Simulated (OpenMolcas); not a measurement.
# Tc⁴⁺ among point charges: CASSCF and CASPT2 levels and susceptibility

How does a field of 6 point charges split the states of Tc⁴⁺, and what χT follows?

The numbers are computed with OpenMolcas 26.06 (state-averaged CASSCF and CASPT2, spin-orbit coupling by RASSI with atomic mean-field integrals), except any that are marked as measured or tabulated.

### 1 The atom as given

```
Species                           : Tc⁴⁺ (technetium, Z = 43, 39 electrons)
Basis                             : ANO-RCC-VDZP [6s5p3d1f], 43 functions
Scalar Hamiltonian                : DKH2, point nucleus
Inactive shells                   : 1s 2s 2p 3s 3p 3d 4s 4p
Active space                      : 3 electrons in 5 orbitals (4d)
Some configurations of this space : 4d3
Orbitals                          : optimised for each spin and parity, averaged over all roots
```

The outer shells:

4d3
```
4d [↑ ][↑ ][↑ ][  ][  ]
```

The ion sits among 6 point charges of -0.85 e arranged as a tetragonal octahedron (D4h), 2.09 Å from the ion, with the axial distance 2.153 Å.

Each step is its own input file, run in one work folder so that later steps find the files of earlier ones. Labels, J, g values, rates, χT and fits are worked out afterwards by a script from the matrices that RASSI stores. The input lists half of the charges; inversion (Group=XYZ) makes the rest.

### 2 Basis and integrals

a.inp reads:

```
&GATEWAY
Coord
1

Tc 0.0 0.0 0.0
Basis=ANO-RCC-VDZP
Group=XYZ
NoMove
AngMom=0.0 0.0 0.0
AMFI
XField
3 Angstrom 0
2.090000 0.000000 0.000000 -0.850000
0.000000 2.090000 0.000000 -0.850000
0.000000 0.000000 2.152700 -0.850000
&SEWARD
```

Started as:

```
$ OMP_NUM_THREADS=1 MOLCAS_MEM=1689 MOLCAS_PROJECT=a pymolcas a.inp > a.log
```

Standard output:

```text
Basis set label: TC.ANO-RCC...6S5P3D1F.

      Electronic valence basis set:
      ------------------
      Associated Effective Charge  43.000000 au
      Associated Actual Charge     43.000000 au
      Nuclear Model: Point charge

      Shell  nPrim  nBasis  Cartesian Spherical Contaminant
         s      21       6        X
         p      18       5        X
         d      13       3                 X
         f       6       1                 X
                  Relativistic Douglas-Kroll-Hess integrals:
                    - DKH order of Hamiltonian: 2
                    - DKH order of Properties : 0
                  Atomic mean-field integrals
```

### 3 CASSCF: quartets of even parity, 10 roots

a.inp reads:

```
&RASSCF
FileOrb=start.orb
Symmetry=1
Spin=4
nActEl=3 0 0
Inactive=9 9
Ras2=5 0
CIRoot=10 10 1
SDav=10
CIMx=300
Iter=120 100
PrWF=0.3
OrbListing=Nothing
MaxOrb=0
>>> COPY $Project.JobIph JOB001
```

Started as:

```
$ OMP_NUM_THREADS=1 MOLCAS_MEM=1689 MOLCAS_PROJECT=a pymolcas a.inp > a.log
```

start.orb holds the contracted functions of the basis, ordered by shell, or the orbitals of the step before.

Standard output:

```text
Wave function specifications:
      -----------------------------

      Number of closed shell electrons          36
      Number of electrons in active shells       3
      Max number of holes in RAS1 space          0
      Max nr of electrons in RAS3 space          0
      Number of inactive orbitals               18
      Number of active orbitals                  5
      Number of secondary orbitals              20
      Spin quantum number                      1.5
      State symmetry                             1
Orbital specifications:
      -----------------------

      Symmetry species                           1   2
                                                ag  au
      Frozen orbitals                            0   0
      Inactive orbitals                          9   9
      Active orbitals                            5   0
      RAS1 orbitals                              0   0
      RAS2 orbitals                              5   0
      RAS3 orbitals                              0   0
      Secondary orbitals                         7  13
      Deleted orbitals                           0   0
      Number of basis functions                 21  22
      Number of CSFs                            10
      Number of root(s) required                10
      Iter CI   SX   CI       RASSCF       Energy    max ROT     max BLB   max BLB  Level Ln srch  Step   QN
          iter iter root      energy       change     param      element    value   shift minimum  type update
 Nr of preliminary CI iterations:   1
      Total energies have been shifted. Add                -4000.00 au
        1   1    7    0  -284.00570494    0.00E+00   2.33E-01*   7  13 2 -3.10E-01*  0.00   0.00    SX    NO
        2   1    5    0  -284.25049121   -2.45E-01*  1.87E-02    9  15 2  9.19E-02*  0.06   0.00    SX    NO
        3   1    5    0  -284.25537581   -4.88E-03*  9.42E-03    6  15 2  1.02E-02*  0.03   0.00    SX    NO
        4   1    5    0  -284.25563020   -2.54E-04*  2.56E-03    9  15 2  4.30E-03*  0.04   0.00    SX    NO
        5   1    4    0  -284.25565153   -2.13E-05*  5.99E-04    7  13 2 -1.11E-03*  0.04   0.78    QN   YES
        6   1    3    0  -284.25565350   -1.97E-06*  3.50E-06    9  15 2  9.73E-06   0.04   1.00    QN   YES
        7   1    2    0  -284.25565350   -1.19E-10  -6.82E-07    9  15 2  1.34E-06   0.04   1.08    QN   YES
      Convergence after  7 iterations
        8   1    2    0  -284.25565350   -6.37E-12  -6.82E-07   12  16 1 -1.49E-07   0.04   1.08    QN   YES
      Natural orbitals and occupation numbers for root  1
      sym 1:   1.000000   0.000000   1.000000   1.000000  -0.000000
      Natural orbitals and occupation numbers for root  2
      sym 1:   1.000000   0.803155   0.803155   0.196845   0.196845
      Natural orbitals and occupation numbers for root  3
      sym 1:   1.000000   0.803155   0.196845   0.803155   0.196845
::    RASSCF root number  1 Total energy:  -4284.29109622
::    RASSCF root number  2 Total energy:  -4284.27749417
::    RASSCF root number  3 Total energy:  -4284.27749417
::    RASSCF root number  4 Total energy:  -4284.27647477
::    RASSCF root number  5 Total energy:  -4284.26651126
::    RASSCF root number  6 Total energy:  -4284.26638258
::    RASSCF root number  7 Total energy:  -4284.26638258
::    RASSCF root number  8 Total energy:  -4284.21327932
::    RASSCF root number  9 Total energy:  -4284.21070998
::    RASSCF root number 10 Total energy:  -4284.21070998
```

### 4 Reference wave functions, doublets of even parity, 40 roots

a.inp reads:

```
&RASSCF
FileOrb=start.orb
Symmetry=1
Spin=2
nActEl=3 0 0
Inactive=9 9
Ras2=5 0
CIRoot=40 40 1
SDav=40
CIMx=300
Iter=120 100
PrWF=0.3
OrbListing=Nothing
MaxOrb=0
>>> COPY $Project.JobIph JOB002
```

Standard output:

```text
Wave function specifications:
      -----------------------------

      Number of closed shell electrons          36
      Number of electrons in active shells       3
      Max number of holes in RAS1 space          0
      Max nr of electrons in RAS3 space          0
      Number of inactive orbitals               18
      Number of active orbitals                  5
      Number of secondary orbitals              20
      Spin quantum number                      0.5
      State symmetry                             1
Orbital specifications:
      -----------------------

      Symmetry species                           1   2
                                                ag  au
      Frozen orbitals                            0   0
      Inactive orbitals                          9   9
      Active orbitals                            5   0
      RAS1 orbitals                              0   0
      RAS2 orbitals                              5   0
      RAS3 orbitals                              0   0
      Secondary orbitals                         7  13
      Deleted orbitals                           0   0
      Number of basis functions                 21  22
      Number of CSFs                            40
      Number of root(s) required                40
      Iter CI   SX   CI       RASSCF       Energy    max ROT     max BLB   max BLB  Level Ln srch  Step   QN
          iter iter root      energy       change     param      element    value   shift minimum  type update
 Nr of preliminary CI iterations:   1
      Total energies have been shifted. Add                -4000.00 au
        1   1    5    0  -284.16060029    0.00E+00  -1.01E-02   14  21 1 -6.83E-03*  0.04   0.00    SX    NO
        2   1    4    0  -284.16094518   -3.45E-04*  1.66E-03    8  13 2 -4.54E-03*  0.03   0.00    SX    NO
        3   1    4    0  -284.16096240   -1.72E-05*  5.62E-04    7  15 2  9.00E-04*  0.03   0.00    SX    NO
        4   1    4    0  -284.16096376   -1.37E-06*  1.53E-04    8  13 2 -3.04E-04*  0.03   0.00    SX    NO
        5   1    3    0  -284.16096388   -1.14E-07*  3.52E-05    7  15 2  8.39E-05   0.03   0.78    QN   YES
        6   1    2    0  -284.16096389   -1.05E-08*  1.12E-07    9  15 1  4.32E-07   0.03   1.00    QN   YES
        7   1    2    0  -284.16096389   -1.82E-12   1.26E-08    9  15 1  6.06E-08   0.03   1.01    QN   YES
      Convergence after  7 iterations
        8   1    2    0  -284.16096389    6.37E-12   1.26E-08    7  19 2 -1.58E-09   0.03   1.01    QN   YES
      Natural orbitals and occupation numbers for root  1
      sym 1:   0.958237   0.135414   0.091814   0.856298   0.958237
      Natural orbitals and occupation numbers for root  2
      sym 1:   0.978379   0.108452   0.121657   0.895756   0.895756
      Natural orbitals and occupation numbers for root  3
      sym 1:   0.907688   0.236633   0.140607   0.860074   0.854998
::    RASSCF root number  1 Total energy:  -4284.21711906
::    RASSCF root number  2 Total energy:  -4284.21682907
::    RASSCF root number  3 Total energy:  -4284.21490953
::    RASSCF root number  4 Total energy:  -4284.21490953
::    RASSCF root number  5 Total energy:  -4284.21460952
::    RASSCF root number  6 Total energy:  -4284.21050359
::    RASSCF root number  7 Total energy:  -4284.20654772
::    RASSCF root number  8 Total energy:  -4284.20654772
::    RASSCF root number  9 Total energy:  -4284.20627518
::    RASSCF root number 10 Total energy:  -4284.19454951
::    RASSCF root number 11 Total energy:  -4284.19454951
::    RASSCF root number 12 Total energy:  -4284.19383534
::    RASSCF root number 13 Total energy:  -4284.19361797
::    RASSCF root number 14 Total energy:  -4284.19163770
::    RASSCF root number 15 Total energy:  -4284.19163770
::    RASSCF root number 16 Total energy:  -4284.18691196
::    RASSCF root number 17 Total energy:  -4284.18567983
::    RASSCF root number 18 Total energy:  -4284.18331047
::    RASSCF root number 19 Total energy:  -4284.18217602
::    RASSCF root number 20 Total energy:  -4284.18217602
::    RASSCF root number 21 Total energy:  -4284.18034041
::    RASSCF root number 22 Total energy:  -4284.18034041
::    RASSCF root number 23 Total energy:  -4284.17866532
::    RASSCF root number 24 Total energy:  -4284.17534762
::    RASSCF root number 25 Total energy:  -4284.17283010
::    RASSCF root number 26 Total energy:  -4284.17283010
::    RASSCF root number 27 Total energy:  -4284.16741021
::    RASSCF root number 28 Total energy:  -4284.16498409
::    RASSCF root number 29 Total energy:  -4284.12807411
::    RASSCF root number 30 Total energy:  -4284.12668484
```

### 5 RASSI: spin-orbit coupling between the states

a.inp reads:

```
&RASSI
NrOfJobIphs=2 10 40
1 2 3 4 5 6 7 8 9 10
1 2 3 4 5 6 7 8 9 10 11 12 13 14 15 16 17 18 19 20 21 22 23 24 25 26 27
28 29 30 31 32 33 34 35 36 37 38 39 40
IphNames
JOB001
JOB002
EJob
SpinOrbit
DIPRint=1.0
SOCoupling=1000.0
Subsets=2
Property=9
'ANGMOM' 1 'ANGMOM' 2 'ANGMOM' 3 'MLTPL  1' 1 'MLTPL  1' 2 'MLTPL  1' 3
'AMFI' 1 'AMFI' 2 'AMFI' 3
SOProperty=3
'ANGMOM' 1 'ANGMOM' 2 'ANGMOM' 3
```

Standard output:

```text
SPIN-FREE ENERGIES:
  (Shifted by EMIN (a.u.) =      -4284.2910962166)

 SF State       Relative EMIN(au)   Rel lowest level(eV)    D:o, cm**(-1)      L_eff

     1             0.0000000000        0.0000000000              0.0000         3.0
     2             0.0136020479        0.3701305805           2985.3045         3.0
     3             0.0136020479        0.3701305805           2985.3045         3.0
     4             0.0146214482        0.3978698745           3209.0370         3.0
     5             0.0245849552        0.6689907131           5395.7740         3.0
     6             0.0247136341        0.6724922428           5424.0157         3.0
     7             0.0247136341        0.6724922428           5424.0157         3.0
    11             0.0739771528        2.0130208771          16236.1083         4.0
    12             0.0742671494        2.0209120870          16299.7552         4.0
    13             0.0761866846        2.0731453015          16721.0445         4.1
    14             0.0761866846        2.0731453015          16721.0445         4.1
    15             0.0764866932        2.0813089516          16786.8888         4.1
     8             0.0778168979        2.1175056651          17078.8350         1.1
    10             0.0803862353        2.1874208983          17642.7394         1.0
     9             0.0803862353        2.1874208983          17642.7394         1.0
    16             0.0805926281        2.1930371325          17688.0373         4.0
    17             0.0845484963        2.3006817890          18556.2501         3.9
    18             0.0845484963        2.3006817890          18556.2501         3.9
    19             0.0848210375        2.3080980119          18616.0659         3.9
    20             0.0965467073        2.6271697427          21189.5530         4.1
    21             0.0965467073        2.6271697427          21189.5530         4.1
    22             0.0972608804        2.6466033837          21346.2959         4.1
    23             0.0974782424        2.6525181057          21394.0013         4.6
    24             0.0994585199        2.7064041994          21828.6220         4.2
    25             0.0994585199        2.7064041994          21828.6220         4.2
    26             0.1041842565        2.8349980457          22865.8013         4.1
    27             0.1054163914        2.8685261423          23136.2236         4.1
    28             0.1077857470        2.9329995938          23656.2371         3.1
    29             0.1089202010        2.9638696594          23905.2210         3.7
    30             0.1089202010        2.9638696594          23905.2210         3.7
    31             0.1107558080        3.0138190701          24308.0901         4.6
    32             0.1107558080        3.0138190701          24308.0901         4.6
    33             0.1124308947        3.0594005011          24675.7292         4.8
    34             0.1157485965        3.1496797664          25403.8805         2.9
    35             0.1182661213        3.2181851063          25956.4134         3.0
    36             0.1182661213        3.2181851063          25956.4134         3.0
    37             0.1236860042        3.3656676348          27145.9402         3.4
    38             0.1261121250        3.4316857444          27678.4122         3.4
    39             0.1630221058        4.4360574880          35779.2166         3.0
    40             0.1644113728        4.4738613677          36084.1254         3.0
Eigenvalues of complex Hamiltonian:
   -----------------------------------
  (Shifted by EMIN (a.u.) =      -4284.2910962166)

 SO State       Relative EMIN(au)   Rel lowest level(eV)    D:o, cm**(-1)     J-value

     1            -0.0035545336        0.0000000000              0.0000         1.9
     2            -0.0035545336        0.0000000000              0.0000         1.9
     3            -0.0034197948        0.0036664309             29.5718         2.2
     4            -0.0034197948        0.0036664309             29.5718         2.2
     5             0.0094442099        0.3537138320           2852.8945         2.0
     6             0.0094442099        0.3537138320           2852.8945         2.0
     7             0.0101725804        0.3735338021           3012.7533         2.2
     8             0.0101725804        0.3735338021           3012.7533         2.2
     9             0.0111013193        0.3988060740           3216.5879         2.1
    10             0.0111013193        0.3988060740           3216.5879         2.1
    11             0.0131764609        0.4552735539           3672.0289         3.1
    12             0.0131764609        0.4552735539           3672.0289         3.1
    13             0.0140191091        0.4782031811           3856.9688         3.1
    14             0.0140191091        0.4782031811           3856.9688         3.1
    15             0.0144390073        0.4896291922           3949.1258         2.2
    16             0.0144390073        0.4896291922           3949.1258         2.2
    17             0.0212945354        0.6761776153           5453.7403         2.6
    18             0.0212945354        0.6761776153           5453.7403         2.6
    19             0.0238751579        0.7463999308           6020.1214         2.9
    20             0.0238751579        0.7463999308           6020.1214         2.9
    21             0.0247343038        0.7697784817           6208.6822         3.4
    22             0.0247343038        0.7697784817           6208.6822         3.4
    23             0.0277705133        0.8523979513           6875.0531         2.6
    24             0.0277705133        0.8523979513           6875.0531         2.6
    25             0.0282623679        0.8657819978           6983.0027         4.0
    26             0.0282623679        0.8657819978           6983.0027         4.0
    27             0.0301369888        0.9167930300           7394.4345         3.7
    28             0.0301369888        0.9167930300           7394.4345         3.7
    29             0.0712316530        2.0350358104          16413.6707         2.9
    30             0.0712316530        2.0350358104          16413.6707         2.9
    31             0.0713676407        2.0387362246          16443.5166         3.3
    32             0.0713676407        2.0387362246          16443.5166         3.3
    33             0.0722204876        2.0619433713          16630.6949         2.0
    34             0.0722204876        2.0619433713          16630.6949         2.0
    35             0.0725798017        2.0717208052          16709.5552         1.6
    36             0.0725798017        2.0717208052          16709.5552         1.6
    37             0.0732967423        2.0912297529          16866.9055         2.2
    38             0.0732967423        2.0912297529          16866.9055         2.2
    39             0.0754876863        2.1508483758          17347.7621         2.1
    40             0.0754876863        2.1508483758          17347.7621         2.1
    41             0.0771706849        2.1966451024          17717.1376         3.6
Weights of the five most important spin-orbit-free states for each spin-orbit state.

 SO State  Total energy (au)           Spin-free states, spin, and weights
 -------------------------------------------------------------------------------------------------------
    1        -0.003555       1 1.5  0.8148    3 1.5  0.0784    2 1.5  0.0784    4 1.5  0.0133    6 1.5  0.0030
    2        -0.003555       1 1.5  0.8148    3 1.5  0.0784    2 1.5  0.0784    4 1.5  0.0133    6 1.5  0.0030
    3        -0.003420       1 1.5  0.8297    4 1.5  0.0863    2 1.5  0.0332    3 1.5  0.0332    5 1.5  0.0040
    4        -0.003420       1 1.5  0.8297    4 1.5  0.0863    2 1.5  0.0332    3 1.5  0.0332    5 1.5  0.0040
    5         0.009444       2 1.5  0.3292    3 1.5  0.3292    6 1.5  0.0995    7 1.5  0.0995    4 1.5  0.0900
    6         0.009444       2 1.5  0.3292    3 1.5  0.3292    6 1.5  0.0995    7 1.5  0.0995    4 1.5  0.0900
    7         0.010173       3 1.5  0.3241    2 1.5  0.3241    5 1.5  0.1883    7 1.5  0.0541    6 1.5  0.0541
    8         0.010173       3 1.5  0.3241    2 1.5  0.3241    5 1.5  0.1883    7 1.5  0.0541    6 1.5  0.0541
    9         0.011101       4 1.5  0.6511    3 1.5  0.0957    2 1.5  0.0957    6 1.5  0.0609    7 1.5  0.0609
   10         0.011101       4 1.5  0.6511    3 1.5  0.0957    2 1.5  0.0957    6 1.5  0.0609    7 1.5  0.0609
   11         0.013176       2 1.5  0.3839    3 1.5  0.3839    1 1.5  0.1213    5 1.5  0.0536    4 1.5  0.0203
   12         0.013176       3 1.5  0.3839    2 1.5  0.3839    1 1.5  0.1213    5 1.5  0.0536    4 1.5  0.0203
```

These steps: 8.5 s of run time, 1 thread, shared host.

Spin-free states, with their symmetry labels:

```
state  degeneracy  E (cm-1)  free-ion L (%)
  4B1           1         0         F (100)
   4E           2      2985         F (100)
  4B2           1      3209         F (100)
  4A2           1      5396          F (98)
   4E           2      5424          F (99)
  2A1           1     16236          G (81)
  2B1           1     16300          G (82)
   2E           2     16721          G (80)
  2A2           1     16787          G (78)
  4A2           1     17079          P (98)
   4E           2     17643          P (99)
  2A1           1     17688         G (100)
   2E           2     18556          G (93)
  2B2           1     18616          G (94)
   2E           2     21190          H (61)
  2A2           1     21346          H (62)
  2B2           1     21394          H (80)
   2E           2     21829          H (67)
  2B1           1     22866          H (62)
  2A1           1     23136          H (61)
  2A2           1     23656          P (59)
   2E           2     23905          H (53)
   2E           2     24308          H (81)
  2A2           1     24676          H (84)
```

With spin-orbit coupling:

```tsv
E (cm-1)	Degeneracy	Label	2S+1	g
0.0	2	E3/2	4	0.92 2.30 2.30
29.6	2	E1/2	4	0.19 0.19 3.46
2853	2	E3/2	4	1.60 2.41 2.41
3013	2	E1/2	4	2.38 2.54 2.54
3217	2	E3/2	4	1.34 1.34 2.30
3672	2	E3/2	4	0.24 3.56 3.56
3857	2	E1/2	4	0.48 3.53 3.53
3949	2	E1/2	4	0.58 0.58 7.08
5454	2	E3/2	4	0.38 0.94 0.94
6020	2	E1/2	4	2.14 2.52 2.52
6209	2	E3/2	4	1.56 1.56 4.51
6875	2	E1/2	4	2.17 2.17 5.03
6983	2	E3/2	4	2.72 2.72 3.22
7394	2	E1/2	4	3.72 5.35 5.35
16414	2	E1/2	2	0.92 0.92 2.65
16444	2	E3/2	2	0.34 2.61 2.61
16631	2	E3/2	4	0.85 0.85 3.96
16710	2	E1/2	4	0.31 1.32 1.32
16867	2	E1/2	2	2.31 2.31 2.74
17348	2	E1/2	2	0.05 0.16 0.16
17717	2	E3/2	2	2.54 2.97 2.97
17891	2	E1/2	2	0.48 0.48 4.31
18529	2	E1/2	4	1.39 4.54 4.54
18595	2	E3/2	4	0.40 0.40 1.14
```

The table of states holds 24 of 37 computed; the rest, higher up, is left out. Principal g values are given for doublets only; a zero marks a field direction without first-order Zeeman splitting.

Powder χT (cm³ K/mol): 0.38 at 2 K, 0.41 at 5 K, 0.46 at 10 K, 0.52 at 20 K, 0.58 at 50 K, 0.62 at 100 K, 0.64 at 150 K, 0.67 at 200 K, 0.70 at 250 K, 0.72 at 300 K.

[end of part 1 of 2]

Time and hardware: of two timed runs behind this, the shorter needed 2.6 s of wall time and the longer 8.5 s, on one thread (processor not recorded).
